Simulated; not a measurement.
# Hf3N2: a relaxation, part 2 of 3

Aim: relax the cell and atoms of Hf3N2.

DFT LDA, scalar-relativistic, plane waves, PAW. The steps go on from the part before.

## Step 3: A loose first relaxation

Edit input.yaml of step 2 so:

```diff
@@ -23 +23,6 @@
   eigenvalues: true
+relax:
+  adjacent_minimum: "off"
+  f_tol: 0.05
+  max_steps: 80
+  cell: { stress_tol: 0.5 }
```

Launch:

```
$ dft run input.yaml --threads 2 --pin off --max-ram 5120MiB --backend cpu --events-out ev --progress --plain --runs-dir out
```

What it wrote:

```text
Warning: RAYON_NUM_THREADS=2 ignored (pool sized by the plan → 2); use --threads N
basis.fft_grid_basis auto: the FFT boxes are laid along the combinations [[1, 0, -1], [0, 1, -1], [0, 0, 1]] of the cell's own vectors, 3.188, 3.188 and 8.175 Å long. The dense box has 24×24×60 points. Along the cell's own vectors, as sized, it would have 60×60×60, 6.25 times as many. Of the 6 symmetry operations that the crystal satisfies within crystal.symmetry.tolerance (time reversal apart; of a slab, those that keep its plane) the dense box along the cell's own vectors carries 6, and the one as laid loses 4 of those. basis.fft_grid_basis: typed keeps the cell's own vectors: state it where this run's energies or levels are differenced outside the engine with another run's, or held beside a run that keeps those vectors.
Engine: dft, x86_64-unknown-linux-gnu
[... 4 set-up lines as earlier in the session ...]
  exchange = slater_x
  correlation = pw_c
Crystal: 5 atoms, lattice volume = 70.111 Å³
Basis set: ecut = 420 eV, 1383 PW (Γ), FFT grids on a1−a3, a2−a3, a3
Bands: 53, of which v1, the nominal top of the filled ones, is band 44 counted from 1 (43 counted from 0)
[... 2 set-up lines as earlier in the session ...]
k-points: 32 of 216 (time reversal used)
Non-local potential: Hf, projectors of the file, l = 0: 3, l = 1: 2, l = 2: 2, l = 3: 3
Non-local potential: N, projectors of the file, l = 0: 2, l = 1: 2, l = 2: 1
PAW form: soft (Blöchl's): semilocal exchange-correlation on the pseudo side does not see the compensation charge
PAW frozen core: Hf, regenerated for the run's functional, and the local potential with it (the file was generated under x = pbe(κ = 0.804, μ = 0.2195149727645171), c = pbe(β = 0.06672455060314922))
PAW frozen core: N, regenerated for the run's functional, and the local potential with it (the file was generated under x = pbe(κ = 0.804, μ = 0.2195149727645171), c = pbe(β = 0.06672455060314922))
PAW one-centre angular grid: Hf, 590 points (default); XC on 64 Gauss nodes
PAW one-centre angular grid: N, 110 points (default); XC on 64 Gauss nodes
Initial density: superposition of atomic densities (neutral atoms: chi_scale 0, normalization atom), corrected by the library's trained network
Initial wavefunctions: pseudopotential atomic-orbital guess
Functional: x = slater, c = lda
SCF iter   1: F=—  HF=-47185.916704 eV  |F-HF|=—  |Δ(HF+E_count)|=         —  Δρ=9.12e-3  dr2=1.52e-1  ethr=1.77e-3  ⟨swp⟩=4.5  Hψ=4941  notcnv=0  defer=7
preconditioner: auto → Kerker (q_TF=auto, 2.834 Å⁻¹)  [metal: Δε(μ)=0.020 eV  Ē_g=17.807 eV  σ=0.100 eV  W_gap=0.11  n_scr=30 (ndim 8)  ℏωp=40.2 eV  f_vac=0.000  D(μ)=2.42/eV (n_scr^D=18)]
SCF iter   2: F=—  HF=-47185.902593 eV  |F-HF|=—  |Δ(HF+E_count)|=   1.41e-2  Δρ=5.03e-3  dr2=4.74e-2  ethr=1.73e-4  ⟨swp⟩=1.0  Hψ=1952  notcnv=0  defer=27
SCF iter   3: F=—  HF=-47185.898302 eV  |F-HF|=—  |Δ(HF+E_count)|=   4.29e-3  Δρ=2.26e-3  dr2=1.04e-2  ethr=5.38e-5  ⟨swp⟩=2.0  Hψ=2293  notcnv=0  defer=27
SCF iter   4: F=—  HF=-47185.894428 eV  |F-HF|=—  |Δ(HF+E_count)|=   3.87e-3  Δρ=7.82e-4  dr2=8.36e-4  ethr=1.18e-5  ⟨swp⟩=2.0  Hψ=2400  notcnv=0  defer=27
SCF iter   5: F=—  HF=-47185.894313 eV  |F-HF|=—  |Δ(HF+E_count)|=   1.16e-4  Δρ=4.27e-4  dr2=9.63e-5  ethr=9.50e-7  ⟨swp⟩=2.1  Hψ=2979  notcnv=0  defer=27
SCF iter   6: F=—  HF=-47185.894302 eV  |F-HF|=—  |Δ(HF+E_count)|=   1.08e-5  Δρ=1.53e-4  dr2=1.97e-5  ethr=1.09e-7  ⟨swp⟩=2.7  Hψ=3041  notcnv=0  defer=30
SCF iter   7: F=—  HF=-47185.894277 eV  |F-HF|=—  |Δ(HF+E_count)|=   2.46e-5  Δρ=5.29e-5  dr2=3.95e-6  ethr=2.23e-8  ⟨swp⟩=2.7  Hψ=3062  notcnv=0  defer=30
SCF iter   8: F=—  HF=-47185.894277 eV  |F-HF|=—  |Δ(HF+E_count)|=   7.06e-8  Δρ=2.85e-5  dr2=8.66e-7  ethr=4.49e-9  ⟨swp⟩=2.1  Hψ=2968  notcnv=0  defer=30
SCF iter   9: F=—  HF=-47185.894277 eV  |F-HF|=—  |Δ(HF+E_count)|=   4.08e-7  Δρ=1.49e-5  dr2=1.75e-7  ethr=9.84e-10  ⟨swp⟩=2.0  Hψ=3011  notcnv=0  defer=30
SCF iter  10: F=-47185.894277 eV  HF=-47185.894277 eV  |F-HF|=5.81e-8  |Δ(HF+E_count)|=   4.04e-8  Δρ=6.60e-6  dr2=2.95e-8  ethr=1.14e-10  ⟨swp⟩=10.8  Hψ=8222  notcnv=0
SCF 1 converged in 10 iterations: F = -47185.894277 eV  dr2 = 2.95e-8
relax step   1: F+E_penalty+E_count = -47185.89427675 eV  Δ(F+E_penalty+E_count) = +0.000e0 eV  max|allowed force component| = 4.908e-1 eV/Å  Δτ_max = 0.0000 Å  P = -11.536 GPa  Ω = 70.111 Å³  (10 SCF iters, dr2 threshold 1.00e-7 eV, accepted)
Crystal: 5 atoms, lattice volume = 62.139 Å³
Basis set: ecut = 420 eV, 1195 PW (Γ), FFT grids on a1−a3, a2−a3, a3
Initial density: handed on by an earlier stage of this run
Initial wavefunctions: those handed on with the density
iter 1 solved again at ethr=2.89e-3 eV; its pass at ethr=3.10e-3 eV (dr2=2.54e0 eV) is discarded
SCF iter   1: F=—  HF=-47185.920859 eV  |F-HF|=—  |Δ(HF+E_count)|=         —  Δρ=2.27e-2  dr2=2.55e0  ethr=2.89e-3  ⟨swp⟩=1.4  Hψ=7987  notcnv=0
preconditioner: auto → Kerker (q_TF=auto, 2.891 Å⁻¹)  [metal: Δε(μ)=0.009 eV  Ē_g=17.925 eV  σ=0.100 eV  W_gap=0.05  n_scr=30 (ndim 8)  ℏωp=42.7 eV  f_vac=0.000  D(μ)=2.72/eV (n_scr^D=30)]
SCF iter   2: F=—  HF=-47185.760107 eV  |F-HF|=—  |Δ(HF+E_count)|=   1.61e-1  Δρ=1.26e-2  dr2=8.95e-1  ethr=2.89e-3  ⟨swp⟩=2.1  Hψ=1975  notcnv=0
SCF iter   3: F=—  HF=-47185.694604 eV  |F-HF|=—  |Δ(HF+E_count)|=   6.55e-2  Δρ=4.66e-3  dr2=4.63e-2  ethr=1.02e-3  ⟨swp⟩=2.7  Hψ=2981  notcnv=0  defer=35
SCF iter   4: F=—  HF=-47185.662614 eV  |F-HF|=—  |Δ(HF+E_count)|=   3.20e-2  Δρ=2.85e-3  dr2=9.50e-3  ethr=5.27e-5  ⟨swp⟩=2.1  Hψ=2945  notcnv=0  defer=41
SCF iter   5: F=—  HF=-47185.660096 eV  |F-HF|=—  |Δ(HF+E_count)|=   2.52e-3  Δρ=8.48e-4  dr2=4.36e-4  ethr=1.08e-5  ⟨swp⟩=2.0  Hψ=3060  notcnv=0  defer=41
SCF iter   6: F=—  HF=-47185.659963 eV  |F-HF|=—  |Δ(HF+E_count)|=   1.33e-4  Δρ=3.66e-4  dr2=1.26e-4  ethr=4.95e-7  ⟨swp⟩=2.0  Hψ=3044  notcnv=0  defer=41
SCF iter   7: F=—  HF=-47185.659941 eV  |F-HF|=—  |Δ(HF+E_count)|=   2.23e-5  Δρ=2.20e-4  dr2=4.37e-5  ethr=1.44e-7  ⟨swp⟩=2.2  Hψ=2984  notcnv=0  defer=41
SCF iter   8: F=—  HF=-47185.659905 eV  |F-HF|=—  |Δ(HF+E_count)|=   3.62e-5  Δρ=9.12e-5  dr2=5.80e-6  ethr=4.97e-8  ⟨swp⟩=2.1  Hψ=3013  notcnv=0  defer=41
SCF iter   9: F=—  HF=-47185.659901 eV  |F-HF|=—  |Δ(HF+E_count)|=   3.98e-6  Δρ=3.70e-5  dr2=9.31e-7  ethr=6.59e-9  ⟨swp⟩=2.0  Hψ=3002  notcnv=0  defer=41
SCF iter  10: F=-47185.659901 eV  HF=-47185.659901 eV  |F-HF|=1.10e-7  |Δ(HF+E_count)|=   1.16e-7  Δρ=1.35e-5  dr2=1.35e-7  ethr=5.68e-10  ⟨swp⟩=10.6  Hψ=8134  notcnv=0
SCF 2 converged in 10 iterations: F = -47185.659901 eV  dr2 = 1.35e-7
relax step   2: F+E_penalty+E_count = -47185.65990066 eV  Δ(F+E_penalty+E_count) = +2.344e-1 eV  max|allowed force component| = 1.943e0 eV/Å  Δτ_max = 0.1063 Å  P = +15.000 GPa  Ω = 62.139 Å³  energy of the carried Pulay correction = +2.091e-2 eV  (10 SCF iters, dr2 threshold 5.00e-7 eV, rejected (line search))
Crystal: 5 atoms, lattice volume = 66.876 Å³
Basis set: ecut = 420 eV, 1293 PW (Γ), FFT grids on a1−a3, a2−a3, a3
iter 1 solved again at ethr=2.77e-3 eV; its pass at ethr=3.10e-3 eV (dr2=2.43e0 eV) is discarded
SCF iter   1: F=—  HF=-47186.262298 eV  |F-HF|=—  |Δ(HF+E_count)|=         —  Δρ=2.09e-2  dr2=2.45e0  ethr=2.77e-3  ⟨swp⟩=1.4  Hψ=7647  notcnv=0
preconditioner: auto → Kerker (q_TF=auto, 2.856 Å⁻¹)  [metal: Δε(μ)=0.019 eV  Ē_g=17.924 eV  σ=0.100 eV  W_gap=0.10  n_scr=30 (ndim 8)  ℏωp=41.1 eV  f_vac=0.000  D(μ)=3.23/eV (n_scr^D=30)]
SCF iter   2: F=—  HF=-47186.113868 eV  |F-HF|=—  |Δ(HF+E_count)|=   1.48e-1  Δρ=1.12e-2  dr2=7.68e-1  ethr=2.77e-3  ⟨swp⟩=2.1  Hψ=1937  notcnv=0
SCF iter   3: F=—  HF=-47186.060994 eV  |F-HF|=—  |Δ(HF+E_count)|=   5.29e-2  Δρ=3.83e-3  dr2=3.68e-2  ethr=8.73e-4  ⟨swp⟩=2.1  Hψ=3116  notcnv=0  defer=87
SCF iter   4: F=—  HF=-47186.039080 eV  |F-HF|=—  |Δ(HF+E_count)|=   2.19e-2  Δρ=2.42e-3  dr2=9.50e-3  ethr=4.18e-5  ⟨swp⟩=2.1  Hψ=2934  notcnv=0  defer=87
SCF iter   5: F=—  HF=-47186.036633 eV  |F-HF|=—  |Δ(HF+E_count)|=   2.45e-3  Δρ=1.05e-3  dr2=7.44e-4  ethr=1.08e-5  ⟨swp⟩=2.0  Hψ=3017  notcnv=0  defer=87
SCF iter   6: F=—  HF=-47186.036430 eV  |F-HF|=—  |Δ(HF+E_count)|=   2.03e-4  Δρ=3.23e-4  dr2=1.13e-4  ethr=8.45e-7  ⟨swp⟩=2.0  Hψ=3015  notcnv=0  defer=87
SCF iter   7: F=—  HF=-47186.036405 eV  |F-HF|=—  |Δ(HF+E_count)|=   2.44e-5  Δρ=1.89e-4  dr2=3.61e-5  ethr=1.29e-7  ⟨swp⟩=2.0  Hψ=3015  notcnv=0  defer=87
SCF iter   8: F=—  HF=-47186.036387 eV  |F-HF|=—  |Δ(HF+E_count)|=   1.78e-5  Δρ=9.56e-5  dr2=7.00e-6  ethr=4.11e-8  ⟨swp⟩=2.1  Hψ=2985  notcnv=0  defer=87
SCF iter   9: F=—  HF=-47186.036381 eV  |F-HF|=—  |Δ(HF+E_count)|=   6.93e-6  Δρ=3.02e-5  dr2=8.00e-7  ethr=7.96e-9  ⟨swp⟩=2.1  Hψ=3106  notcnv=0  defer=87
SCF iter  10: F=—  HF=-47186.036381 eV  |F-HF|=—  |Δ(HF+E_count)|=   1.28e-7  Δρ=1.15e-5  dr2=1.54e-7  ethr=9.09e-10  ⟨swp⟩=2.0  Hψ=3013  notcnv=0  defer=87
SCF iter  11: F=—  HF=-47186.036381 eV  |F-HF|=—  |Δ(HF+E_count)|=   3.01e-8  Δρ=2.81e-6  dr2=6.18e-9  ethr=1.75e-10  ⟨swp⟩=2.0  Hψ=3015  notcnv=0  defer=87
SCF iter  12: F=-47186.036381 eV  HF=-47186.036381 eV  |F-HF|=3.35e-9  |Δ(HF+E_count)|=   3.25e-9  Δρ=1.01e-6  dr2=1.62e-9  ethr=5.68e-12  ⟨swp⟩=11.5  Hψ=8592  notcnv=0
SCF 3 converged in 12 iterations: F = -47186.036381 eV  dr2 = 1.62e-9
relax step   3: F+E_penalty+E_count = -47186.03638062 eV  Δ(F+E_penalty+E_count) = -1.421e-1 eV  max|allowed force component| = 1.898e-1 eV/Å  Δτ_max = 0.0038 Å  P = -1.524 GPa  Ω = 66.876 Å³  energy of the carried Pulay correction = +8.192e-3 eV  (12 SCF iters, accepted)
Crystal: 5 atoms, lattice volume = 66.533 Å³
iter 1 solved again at ethr=1.12e-5 eV; its pass at ethr=3.10e-3 eV (dr2=9.87e-3 eV) is discarded
SCF iter   1: F=—  HF=-47186.042959 eV  |F-HF|=—  |Δ(HF+E_count)|=         —  Δρ=1.72e-3  dr2=9.88e-3  ethr=1.12e-5  ⟨swp⟩=2.8  Hψ=7052  notcnv=0
preconditioner: auto → Kerker (q_TF=auto, 2.858 Å⁻¹)  [metal: Δε(μ)=0.041 eV  Ē_g=17.892 eV  σ=0.100 eV  W_gap=0.22  n_scr=30 (ndim 8)  ℏωp=41.2 eV  f_vac=0.000  D(μ)=2.95/eV (n_scr^D=30)]
SCF iter   2: F=—  HF=-47186.042274 eV  |F-HF|=—  |Δ(HF+E_count)|=   6.85e-4  Δρ=9.60e-4  dr2=3.52e-3  ethr=1.12e-5  ⟨swp⟩=1.0  Hψ=1696  notcnv=0
SCF iter   3: F=—  HF=-47186.041905 eV  |F-HF|=—  |Δ(HF+E_count)|=   3.70e-4  Δρ=3.16e-4  dr2=2.92e-4  ethr=4.00e-6  ⟨swp⟩=2.2  Hψ=2000  notcnv=0
SCF iter   4: F=—  HF=-47186.041834 eV  |F-HF|=—  |Δ(HF+E_count)|=   7.02e-5  Δρ=1.76e-4  dr2=3.08e-5  ethr=3.32e-7  ⟨swp⟩=2.0  Hψ=2635  notcnv=0
SCF iter   5: F=—  HF=-47186.041825 eV  |F-HF|=—  |Δ(HF+E_count)|=   9.61e-6  Δρ=7.94e-5  dr2=6.33e-6  ethr=3.51e-8  ⟨swp⟩=2.0  Hψ=2667  notcnv=0
SCF iter   6: F=—  HF=-47186.041822 eV  |F-HF|=—  |Δ(HF+E_count)|=   2.65e-6  Δρ=2.41e-5  dr2=5.29e-7  ethr=7.20e-9  ⟨swp⟩=2.0  Hψ=2811  notcnv=0
SCF iter   7: F=-47186.041822 eV  HF=-47186.041822 eV  |F-HF|=2.11e-7  |Δ(HF+E_count)|=   1.22e-7  Δρ=1.08e-5  dr2=8.28e-8  ethr=5.68e-10  ⟨swp⟩=7.1  Hψ=8494  notcnv=0
SCF 4 converged in 7 iterations: F = -47186.041822 eV  dr2 = 8.28e-8
relax step   4: F+E_penalty+E_count = -47186.04182196 eV  Δ(F+E_penalty+E_count) = -5.441e-3 eV  max|allowed force component| = 5.131e-2 eV/Å  Δτ_max = 0.0105 Å  P = -0.078 GPa  Ω = 66.533 Å³  energy of the carried Pulay correction = +9.084e-3 eV  (7 SCF iters, dr2 threshold 5.00e-7 eV, accepted)
Crystal: 5 atoms, lattice volume = 66.527 Å³
iter 1 solved again at ethr=2.81e-7 eV; its pass at ethr=3.10e-3 eV (dr2=2.47e-4 eV) is discarded
SCF iter   1: F=—  HF=-47186.042108 eV  |F-HF|=—  |Δ(HF+E_count)|=         —  Δρ=3.82e-4  dr2=2.48e-4  ethr=2.81e-7  ⟨swp⟩=2.0  Hψ=6922  notcnv=0
preconditioner: auto → Kerker (q_TF=auto, 2.859 Å⁻¹)  [metal: Δε(μ)=0.045 eV  Ē_g=17.896 eV  σ=0.100 eV  W_gap=0.25  n_scr=30 (ndim 8)  ℏωp=41.2 eV  f_vac=0.000  D(μ)=2.89/eV (n_scr^D=30)]
SCF iter   2: F=—  HF=-47186.042084 eV  |F-HF|=—  |Δ(HF+E_count)|=   2.44e-5  Δρ=2.20e-4  dr2=8.96e-5  ethr=2.81e-7  ⟨swp⟩=1.1  Hψ=1699  notcnv=0
SCF iter   3: F=—  HF=-47186.042078 eV  |F-HF|=—  |Δ(HF+E_count)|=   6.05e-6  Δρ=7.14e-5  dr2=6.61e-6  ethr=1.02e-7  ⟨swp⟩=2.2  Hψ=2686  notcnv=0
SCF iter   4: F=—  HF=-47186.042074 eV  |F-HF|=—  |Δ(HF+E_count)|=   4.04e-6  Δρ=3.37e-5  dr2=8.78e-7  ethr=7.51e-9  ⟨swp⟩=2.0  Hψ=3091  notcnv=0
SCF iter   5: F=—  HF=-47186.042074 eV  |F-HF|=—  |Δ(HF+E_count)|=   2.22e-7  Δρ=1.48e-5  dr2=1.95e-7  ethr=1.87e-10  ⟨swp⟩=6.2  Hψ=7639  notcnv=0
SCF iter   6: F=-47186.042074 eV  HF=-47186.042074 eV  |F-HF|=1.15e-8  |Δ(HF+E_count)|=   7.58e-8  Δρ=2.96e-6  dr2=9.45e-9  ethr=1.87e-10  ⟨swp⟩=6.3  Hψ=7639  notcnv=0
SCF 5 converged in 6 iterations: F = -47186.042074 eV  dr2 = 9.45e-9
relax step   5: F+E_penalty+E_count = -47186.04207365 eV  Δ(F+E_penalty+E_count) = -2.517e-4 eV  max|allowed force component| = 1.257e-2 eV/Å  Δτ_max = 0.0036 Å  P = -0.007 GPa  Ω = 66.527 Å³  energy of the carried Pulay correction = +9.101e-3 eV  (6 SCF iters, dr2 threshold 1.65e-7 eV, accepted)
Initial wavefunctions: pseudopotential atomic-orbital guess (no wavefunctions were taken with the density)
iter 1 solved again at ethr=5.73e-8 eV; its pass at ethr=3.10e-3 eV (dr2=5.04e-5 eV) is discarded
SCF iter   1: F=—  HF=-47186.034621 eV  |F-HF|=—  |Δ(HF+E_count)|=         —  Δρ=2.52e-4  dr2=7.26e-6  ethr=5.73e-8  ⟨swp⟩=3.6  Hψ=9878  notcnv=0
preconditioner: auto → Kerker (q_TF=auto, 2.859 Å⁻¹)  [metal: Δε(μ)=0.045 eV  Ē_g=17.896 eV  σ=0.100 eV  W_gap=0.24  n_scr=30 (ndim 8)  ℏωp=41.2 eV  f_vac=0.000  D(μ)=2.90/eV (n_scr^D=30)]
SCF iter   2: F=—  HF=-47186.034620 eV  |F-HF|=—  |Δ(HF+E_count)|=   9.03e-7  Δρ=1.31e-4  dr2=2.21e-6  ethr=8.25e-9  ⟨swp⟩=2.0  Hψ=3088  notcnv=0
SCF iter   3: F=—  HF=-47186.034621 eV  |F-HF|=—  |Δ(HF+E_count)|=   2.09e-7  Δρ=6.64e-5  dr2=4.86e-7  ethr=2.51e-9  ⟨swp⟩=2.0  Hψ=2460  notcnv=0
SCF iter   4: F=—  HF=-47186.034621 eV  |F-HF|=—  |Δ(HF+E_count)|=   9.01e-8  Δρ=6.63e-6  dr2=1.64e-8  ethr=5.52e-10  ⟨swp⟩=2.0  Hψ=2688  notcnv=0
SCF iter   5: F=-47186.034621 eV  HF=-47186.034621 eV  |F-HF|=1.30e-9  |Δ(HF+E_count)|=   6.68e-9  Δρ=1.34e-6  dr2=9.20e-10  ethr=5.68e-12  ⟨swp⟩=5.8  Hψ=7583  notcnv=0
SCF 6 converged in 5 iterations: F = -47186.034621 eV  dr2 = 9.20e-10
relax step   6: F+E_penalty+E_count = -47186.03462060 eV  Δ(F+E_penalty+E_count) = +7.453e-3 eV  max|allowed force component| = 1.292e-2 eV/Å  Δτ_max = 0.0000 Å  P = -0.145 GPa  Ω = 66.527 Å³  stress off target by 1.95e-1 GPa  SCF on the basis re-selected at this cell (its energy is not comparable with the rows above)  (5 SCF iters)
basis re-selected at this cell: Δ(F+E_penalty+E_count) = +7.453e-3 eV, ΔP = -0.139 GPa vs the last step (what re-selecting the basis moved, of the pressure what is left beyond the Pulay correction that the steps carried, after the strain that the cell walked since its last selection, with what the two solves' SCF thresholds leave and, on support functions, any second-order correction that the steps lacked; it is no measure of the basis error at this ecutwfc). The dense FFT grid was sized anew with the basis: this SCF ran on 24×24×54 points, the steps before it on 24×24×60, so part of this shift can come from that change (see relax.cell in the input reference). This SCF's stress stands 1.95e-1 GPa from its target on what of the cell is left free (relax.cell.stress_tol is 5.00e-1 GPa) and its largest allowed force component is 1.29e-2 eV/Å (relax.f_tol is 5.00e-2 eV/Å): within both
SCF converged after 5 iterations
Free energy (F): -47186.034621 eV
Harris-Foulkes:  -47186.034621 eV  (|F-HF|=1.30e-9)
Internal energy: -47186.020119 eV  (E = F + TS)
E sigma→0 (E₀):  -47186.027370 eV
Entropy (-TS):   -0.014502 eV (-2.900 meV/atom)
Fermi energy:    22.378417 eV
--- Per-component energies (eV) ---
  E_band       = 420.461196
  E_kinetic    = 1543.335821
  E_local      = -14475.930530  (includes V_loc(G=0)·N_el)
  E_nonlocal   = -3602.944892
  E_hartree    = 6856.661015
  E_xc         = -1016.285625
  E_vxc        = -958.015561  (∫ρ·V_xc dr)
  E_paw        = -20294.984709  (= ΣΔE_a)
  E_vpaw       = 4200.692297  (= ΣTr[D̂ρ^β])
  E_aug_tail   = 0.000181  (compensation charges beyond the density's cutoff)
  E_ewald      = -16203.403196
  E_core_change = 7.531816  (= ΣΔE_core)
  E_smearing   = -0.014502  (= −TS)
  E_closure    = -0.000000  (closes the sum)
  Σ components = -47186.034621   (vs F -47186.034621, Δ=0.00e0)
--- Forces (eV/Å), atoms counted from 1 ---
  atom   1  Hf    -0.00000000    -0.00000000    -0.00251799
  atom   2  Hf     0.00000000     0.00000000    -0.00401225
  atom   3  Hf    -0.00000000    -0.00000000     0.00654108
  atom   4  N      0.00000000     0.00000000    -0.01291376
  atom   5  N      0.00000000     0.00000000     0.01290954
  max |Σ_I F_I| component: 6.61e-6 eV/Å
--- Stress (GPa, compression-positive) ---
       -0.194639       0.000000       0.000000
        0.000000      -0.194639      -0.000000
        0.000000      -0.000000      -0.047064
  P = ⅓ Tr σ = -0.1454 GPa (-1.454 kbar)
--- Band table (eV; the first three rows and the last of 32) ---
  k-point 0: bands = ["-39.7908", "-39.2720", "-39.2398", "-8.9078", "-8.3399", "-8.2202", "-8.2202", "-7.7610", "-7.6935", "-7.6935", "-7.6308", "-7.6308", "5.9201", "7.4675", "10.2181", "10.2272", "10.2272", "10.2582", "10.2832", "10.2832", "10.3244", "10.7208", "10.7565", "10.7565", "10.7604", "10.7690", "10.7690", "10.7781", "10.8054", "10.8066", "10.8066", "10.8242", "10.8242", "10.8256", "10.8623", "14.3302", "17.1901", "17.6153", "17.6153", "18.1396", "18.1396", "19.3488", "22.5660", "23.4051", "23.4051", "23.6571", "24.3756", "24.3756", "24.8202", "24.9638", "24.9638", "25.4204", "26.5418"]
  k-point 1: bands = ["-39.7777", "-39.2580", "-39.2291", "-8.8529", "-8.4965", "-8.2692", "-8.2188", "-7.9041", "-7.8334", "-7.7542", "-7.7434", "-7.6674", "6.3058", "7.4485", "10.2348", "10.2372", "10.2398", "10.2728", "10.2759", "10.2796", "10.3041", "10.7375", "10.7578", "10.7658", "10.7679", "10.7748", "10.7776", "10.7894", "10.7967", "10.8016", "10.8075", "10.8091", "10.8232", "10.8244", "10.8445", "15.0035", "16.5447", "17.2243", "17.8314", "17.8538", "17.9329", "19.8344", "21.6600", "22.5059", "23.3760", "23.7913", "23.9988", "24.3465", "24.8487", "26.0263", "26.2903", "26.4252", "26.4942"]
  k-point 2: bands = ["-39.7513", "-39.2287", "-39.2087", "-8.9017", "-8.7473", "-8.3656", "-8.2939", "-8.2111", "-8.0390", "-7.8399", "-7.8100", "-7.7416", "6.9963", "7.3551", "10.2471", "10.2600", "10.2607", "10.2660", "10.2803", "10.2906", "10.2977", "10.7569", "10.7652", "10.7672", "10.7790", "10.7847", "10.7862", "10.7897", "10.7958", "10.7998", "10.8092", "10.8119", "10.8169", "10.8289", "10.8425", "15.1169", "16.5122", "16.6163", "17.4130", "17.7463", "18.2343", "19.9167", "20.8311", "22.1288", "22.5923", "24.6534", "25.0342", "25.7768", "26.2028", "26.5537", "27.0441", "27.4447", "27.5074"]
  k-point 31: bands = ["-39.7908", "-39.2731", "-39.2387", "-8.9735", "-8.2203", "-8.2203", "-8.1080", "-7.9301", "-7.6920", "-7.6920", "-7.6322", "-7.6322", "6.0122", "7.3435", "10.2214", "10.2272", "10.2272", "10.2548", "10.2832", "10.2832", "10.3244", "10.7233", "10.7519", "10.7578", "10.7578", "10.7648", "10.7669", "10.7669", "10.8069", "10.8069", "10.8245", "10.8247", "10.8247", "10.8256", "10.8623", "14.5950", "16.5958", "17.5858", "17.5858", "18.1740", "18.1740", "20.5486", "21.3525", "23.2766", "23.2766", "23.9329", "24.6623", "24.7476", "24.7476", "24.8163", "25.0949", "25.0949", "26.0718"]
--- Relaxed structure (5 steps of the walk, 4 accepted, 1 SCFs on fresh bases) ---
  F+E_penalty+E_count = -47186.03462060 eV   max|allowed force component| = 1.292e-2 eV/Å   (the final SCF, on the basis selected at the relaxed cell)
  cell:  # Å, volume = 66.5267 Å³
    - [1.568444080359894, 0.9055416120046605, 7.806693439564734]
    - [-1.568444080359894, 0.9055416120046605, 7.806693439564734]
    - [1.6453900840124703e-32, -1.8110832240093222, 7.806693439564734]
  atoms:
    - { symbol: Hf, position: [0.9992391441835213, 0.9992391441835213, 0.9992391441835213] }
    - { symbol: Hf, position: [0.7771091387287161, 0.7771091387287161, 0.7771091387287159] }
    - { symbol: Hf, position: [0.22253059510696588, 0.22253059510696588, 0.2225305951069659] }
    - { symbol: N, position: [0.38737568741275247, 0.38737568741275247, 0.3873756874127524] }
    - { symbol: N, position: [0.5026454345680448, 0.5026454345680448, 0.5026454345680448] }
```

Wall time 19 s (2 threads of Intel Xeon 6975P-C (Granite Rapids), shared host); peak memory 0.44 GiB.

Relaxation path:

| step | E - E(step 1) (eV/cell) | largest force component (eV/Å) | pressure (GPa) | volume (Å³) |
| --- | --- | --- | --- | --- |
| 1 | 0.0000 | 0.4908 | -11.54 | 70.11 |
| 2 | 0.2344 | 1.9429 | 15.00 | 62.14 |
| 3 | -0.1421 | 0.1898 | -1.52 | 66.88 |
| 4 | -0.1475 | 0.0513 | -0.08 | 66.53 |
| 5 | -0.1478 | 0.0126 | -0.01 | 66.53 |
| 6 | -0.1403 | 0.0129 | -0.15 | 66.53 |

Step 1 is the start. Step 6 repeats the geometry before it on a plane-wave basis chosen anew for that cell, so its energy need not be comparable with the rows above. Step 2 was tried and not accepted.

Lengths and angles in the start's conventional setting:

|  | before | after | change |
| --- | --- | --- | --- |
| a (Å) | 3.188 | 3.137 | -1.6 % |
| b (Å) | 3.188 | 3.137 | -1.6 % |
| c (Å) | 23.896 | 23.420 | -2.0 % |
| volume (Å³/atom) | 14.02 | 13.31 | -5.1 % |
| shortest distance (Å) | 2.244 | 2.199 | -2.0 % |
| space group (0.01 Å) | R3m | R3m | same |

Forces and stress were held to the start's 6 operations: a distortion of lower symmetry was not tested.

[end of part 2 of 3]
